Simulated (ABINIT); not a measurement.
# Ge2W (I4/mmm) in ABINIT: settings compared

One crystal, Ge2W, is run at these levels: LDA, PBEsol; tasks: single point.

Program: ABINIT 10.8.3 (patched build). These are calculated values, not measurements. Logs are shortened: lines on timing, memory, paths and dates and some standing lists are left out, and cuts for length are marked. The log counts tension as positive stress, the text compression.

### Step 1. Starting point

The structure is tetragonal, space group I4/mmm (No. 139). Conventional cell: a = 3.320 Å, b = 3.320 Å, c = 8.192 Å, α = 90.00°, β = 90.00°, γ = 90.00°. Around W (site symmetry 4/mmm) lie 10 Ge at 2.72 to 2.73 Å. Ge (site symmetry 4mm) is surrounded by 5 Ge at 2.72 to 2.73 Å and 5 W at 2.72 to 2.73 Å.

### Step 2. Single point, LDA

Contents of run.abi:

```
pp_dirpath "./"
pseudos "W.hgh, Ge.hgh"

acell 3*1.0
rprim
    -3.1369453669     3.1369453669     7.7403182065
     3.1369453669    -3.1369453669     7.7403182065
     3.1369453669     3.1369453669    -7.7403182065
ntypat 2
znucl 74 32
natom 3
typat 1 2 2
xred
     0.0000000000     0.0000000000     0.0000000000
     0.6667000000     0.6667000000     0.0000000000
     0.3333000000     0.3333000000     0.0000000000

ecut 18.0

kptopt 1
ngkpt 8 8 8
nshiftk 1
shiftk 0.0 0.0 0.0

ixc 7

nband 11
occopt 3
tsmear 0.00183747

nstep 100
tolvrs 1.0e-10

iomode 3
prtwf 0
prteig 0
prtebands 0
prtden 1
prtvha 1
prtvclmb 1
prtpot 1
prtelf 1
```

Potentials or basis: HGH LDA.

Started as:

```
> abinit run.abi > log 2>&1
```

run.abo:

```text
.Version 10.8.3 of ABINIT
 Symmetries : space group I4/m m m (#139); Bravais tI (body-center tetrag.)
================================================================================
 Values of the parameters that define the memory need of the present run
     intxc =       0    ionmov =       0      iscf =       7    lmnmax =       6
     lnmax =       6     mgfft =      36  mpssoang =       3    mqgrid =    3001
     natom =       3  nloc_mem =       1    nspden =       1   nspinor =       1
    nsppol =       1      nsym =      16    n1xccc =       0    ntypat =       2
    occopt =       3   xclevel =       1
       mpw =        1134          nfft =       46656          nkpt =          59
================================================================================
================================================================================

--------------------------------------------------------------------------------
------------- Echo of variables that govern the present computation ------------
--------------------------------------------------------------------------------
 -outvars: echo values of preprocessed input variables --------
            acell      1.0000000000E+00  1.0000000000E+00  1.0000000000E+00 Bohr
              amu      1.83850000E+02  7.26100000E+01
             ecut      1.80000000E+01 Hartree
                       outvar_i_n : Printing only first  50 k-points.
              ixc           7
                       outvar_i_n : Printing only first  50 k-points.
         kptrlatt        8    0    0      0    8    0      0    0    8
          kptrlen      5.01911259E+01
            natom           3
            nband          11
            ngfft          36      36      36
             nkpt          59
            nstep         100
             nsym          16
           ntypat           2
                       prtocc : prtvol=0, do not print more k-points.
           occopt           3
        prtebands           0
           prteig           0
           prtelf           1
           prtpot           1
         prtvclmb           1
           prtvha           1
            prtwf           0
            rprim     -3.1369453669E+00  3.1369453669E+00  7.7403182065E+00
                       3.1369453669E+00 -3.1369453669E+00  7.7403182065E+00
                       3.1369453669E+00  3.1369453669E+00 -7.7403182065E+00
          spgroup         139
           tolvrs      1.00000000E-10
           tsmear      1.83747000E-03 Hartree
            typat      1  2  2
                       outvars : Printing only first  50 k-points.
           xangst      0.0000000000E+00  0.0000000000E+00  0.0000000000E+00
                       1.1220024178E-17  7.5055684840E-17  5.4616063963E+00
                      -4.7926212267E-17  9.1057596421E-17  2.7303935982E+00
            xcart      0.0000000000E+00  0.0000000000E+00  0.0000000000E+00
                       2.1202772823E-17  1.4183468854E-16  1.0320940297E+01
                      -9.0567415436E-17  1.7207391892E-16  5.1596961165E+00
[... 137 lines left out ...]
 reduced coordinates (array xred) for    3 atoms
       0.000000000000      0.000000000000      0.000000000000
       0.666700000000      0.666700000000      0.000000000000
       0.333300000000      0.333300000000      0.000000000000
 rms dE/dt=  9.0513E-02; max dE/dt=  1.1086E-01; dE/dt below (all hartree)
    1       0.000000000000      0.000000000000      0.000000000000
    2       0.110855788981      0.110855788981     -0.110855788981
    3      -0.110855788981     -0.110855788981      0.110855788981

 cartesian coordinates (angstrom) at end:
    1      0.00000000000000     0.00000000000000     0.00000000000000
    2      0.00000000000000     0.00000000000000     5.46160639631796
    3     -0.00000000000000     0.00000000000000     2.73039359815925

 cartesian forces (hartree/bohr) at end:
    1      0.00000000000000    -0.00000000000000    -0.00000000000000
    2     -0.00000000000000     0.00000000000000    -0.01432186455691
    3      0.00000000000000    -0.00000000000000     0.01432186455691
 frms,max,avg= 6.7513917E-03 1.4321865E-02   0.000E+00  0.000E+00  0.000E+00 h/b

 cartesian forces (eV/Angstrom) at end:
    1      0.00000000000000    -0.00000000000000    -0.00000000000000
    2     -0.00000000000000     0.00000000000000    -0.73645988613186
    3      0.00000000000000    -0.00000000000000     0.73645988613186
 frms,max,avg= 3.4717052E-01 7.3645989E-01   0.000E+00  0.000E+00  0.000E+00 e/A
 length scales=  1.000000000000  1.000000000000  1.000000000000 bohr
              =  0.529177210544  0.529177210544  0.529177210544 angstroms
 Fermi (or HOMO) energy (hartree) =   0.26074   Average Vxc (hartree)=  -0.40179
 Eigenvalues (hartree) for nkpt=  59  k points:
 kpt#   1, nband= 11, wtk=  0.00195, kpt=  0.0000  0.0000  0.0000 (reduced coord)
  -0.26034    0.03161    0.07721    0.16217    0.16447    0.16447    0.28596    0.33687
   0.39306    0.39306    0.40865
      occupation numbers for kpt#   1
   2.00000    2.00000    2.00000    2.00000    2.00000    2.00000    0.00000    0.00000
   0.00000    0.00000    0.00000
 prteigrs : prtvol=0 or 1, do not print more k-points.

--- !EnergyTerms
iteration_state     : {dtset: 1, }
comment             : Components of total free energy in Hartree
kinetic             :  9.85656170610633E+00
hartree             :  2.47521894236098E-01
xc                  : -4.48057653559054E+00
Ewald energy        : -2.06129500006482E+01
psp_core            :  2.66078364578859E+00
local_psp           : -6.94278305546971E-01
non_local_psp       : -2.75678765392237E+00
internal            : -1.57797252495770E+01
'-kT*entropy'       : -3.11036761821415E-04
total_energy        : -1.57800362863389E+01
total_energy_eV     : -4.29396662363162E+02
band_energy         :  1.05366516117906E+00
...

 Cartesian components of stress tensor (hartree/bohr^3)
  sigma(1 1)=  2.64012671E-04  sigma(3 2)=  0.00000000E+00
  sigma(2 2)=  2.64012671E-04  sigma(3 1)=  0.00000000E+00
  sigma(3 3)=  3.42021165E-04  sigma(2 1)=  0.00000000E+00

-Cartesian components of stress tensor (GPa)         [Pressure= -8.5326E+00 GPa]
- sigma(1 1)=  7.76752095E+00  sigma(3 2)=  0.00000000E+00
- sigma(2 2)=  7.76752095E+00  sigma(3 1)=  0.00000000E+00
- sigma(3 3)=  1.00626101E+01  sigma(2 1)=  0.00000000E+00

== END DATASET(S) ==============================================================
================================================================================

 -outvars: echo values of variables after computation  --------
            acell      1.0000000000E+00  1.0000000000E+00  1.0000000000E+00 Bohr
           etotal     -1.5780036286E+01
            fcart      1.8938125428E-18 -1.5756344092E-18 -0.0000000000E+00
                      -2.4051118374E-18  4.5337820665E-18 -1.4321864557E-02
                       5.1129929466E-19 -2.9581476573E-18  1.4321864557E-02
            rprim     -3.1369453669E+00  3.1369453669E+00  7.7403182065E+00
                       3.1369453669E+00 -3.1369453669E+00  7.7403182065E+00
                       3.1369453669E+00  3.1369453669E+00 -7.7403182065E+00
           strten      2.6401267087E-04  2.6401267087E-04  3.4202116547E-04
                       0.0000000000E+00  0.0000000000E+00  0.0000000000E+00
           xangst      0.0000000000E+00  0.0000000000E+00  0.0000000000E+00
                       1.1220024178E-17  7.5055684840E-17  5.4616063963E+00
                      -4.7926212267E-17  9.1057596421E-17  2.7303935982E+00
             xred      0.0000000000E+00  0.0000000000E+00  0.0000000000E+00
                       6.6670000000E-01  6.6670000000E-01  2.5986659360E-17
                       3.3330000000E-01  3.3330000000E-01  1.2991380778E-17
 Calculation completed.
```

Run time: 25 s. Hardware: 1 thread of Arm Neoverse V2, shared host; peak memory 0.07 GiB.

Results:

| Quantity | Value |
| --- | --- |
| Free energy | -429.3967 eV |
| Pressure | -8.5 GPa |
| Largest force | 0.736 eV/Å |
| Band gap on the k mesh | none (metal or under the smearing width) |
| Valence electrons inside the program's atomic spheres | W 2.60; Ge 1.72 |

Forces on the atoms (eV/Å):
```
W    0.000  0.000  0.000
Ge   0.000  0.000 -0.736
Ge   0.000  0.000  0.736
```

Caveat: the cell's inner coordinates are idealised or old, which leaves forces on the atoms; HGH potentials are hard and often keep d shells in the core, so these values are rough.

### Step 3. Single point, PBEsol

Contents of run.abi:

```
pp_dirpath "./"
pseudos "W.upf, Ge.upf"

acell 3*1.0 Angstrom
rprim
    -1.6600000000     1.6600000000     4.0960000000
     1.6600000000    -1.6600000000     4.0960000000
     1.6600000000     1.6600000000    -4.0960000000
ntypat 2
znucl 74 32
natom 3
typat 1 2 2
xred
     0.0000000000     0.0000000000     0.0000000000
     0.6667000000     0.6667000000     0.0000000000
     0.3333000000     0.3333000000     0.0000000000

ecut 35.0

kptopt 1
ngkpt 8 8 8
nshiftk 1
shiftk 0.0 0.0 0.0

ixc -116133

nband 26
occopt 3
tsmear 0.00183747

nstep 100
tolvrs 1.0e-10

iomode 3
prtwf 0
prtden 0
prteig 0
prtebands 0
enunit 1
```

Potentials or basis: PseudoDojo NC SR PBEsol v0.4.1 standard.

Started as:

```
> abinit run.abi > log 2>&1
```

Wall time 4.4 min (1 thread of Arm Neoverse V1, shared host); peak memory 0.15 GiB.

It converged, with:

```yaml
Free_energy: -6918.1107 eV
Pressure: -4.0 GPa
Largest_force: 0.609 eV/Å
Band_gap_on_the_k_mesh: none (metal or under the smearing width)
Valence_electrons_inside_the_program's_atomic_spheres: W 10.21; Ge 11.57
```

Forces in eV/Å, atoms in the order of the input:
```
W    0.000  0.000  0.000
Ge   0.000  0.000 -0.609
Ge   0.000  0.000  0.609
```

Stress tensor (GPa, compression positive):
```
-4.01  0.00  0.00
 0.00 -4.01  0.00
 0.00  0.00 -3.82
```

Levels at points of the mesh, in eV from the Fermi level:
```
           k point  band 17  band 18  band 19  band 20  band 21  band 22  band 23  band 24  band 25  band 26
(0.00, 0.00, 0.00)    -4.93    -2.82    -2.63    -2.63     0.74     2.13     3.52     3.52     3.93     4.82
(0.50, 0.00, 0.00)    -5.42    -4.67    -2.44    -2.33    -0.04     2.25     3.04     3.11     3.67     6.20
(0.50, 0.50, 0.00)    -6.48    -5.71    -4.61    -2.85    -1.34     2.47     2.51     2.52     3.68     3.97
(0.50, 0.50, 0.50)    -3.08    -2.12    -0.80    -0.80    -0.43    -0.43     0.78     2.73     3.92     7.15
```

Caveat: the cell's inner coordinates are idealised or old, which leaves forces on the atoms. Spin-orbit coupling is left out, which matters for the levels of W.
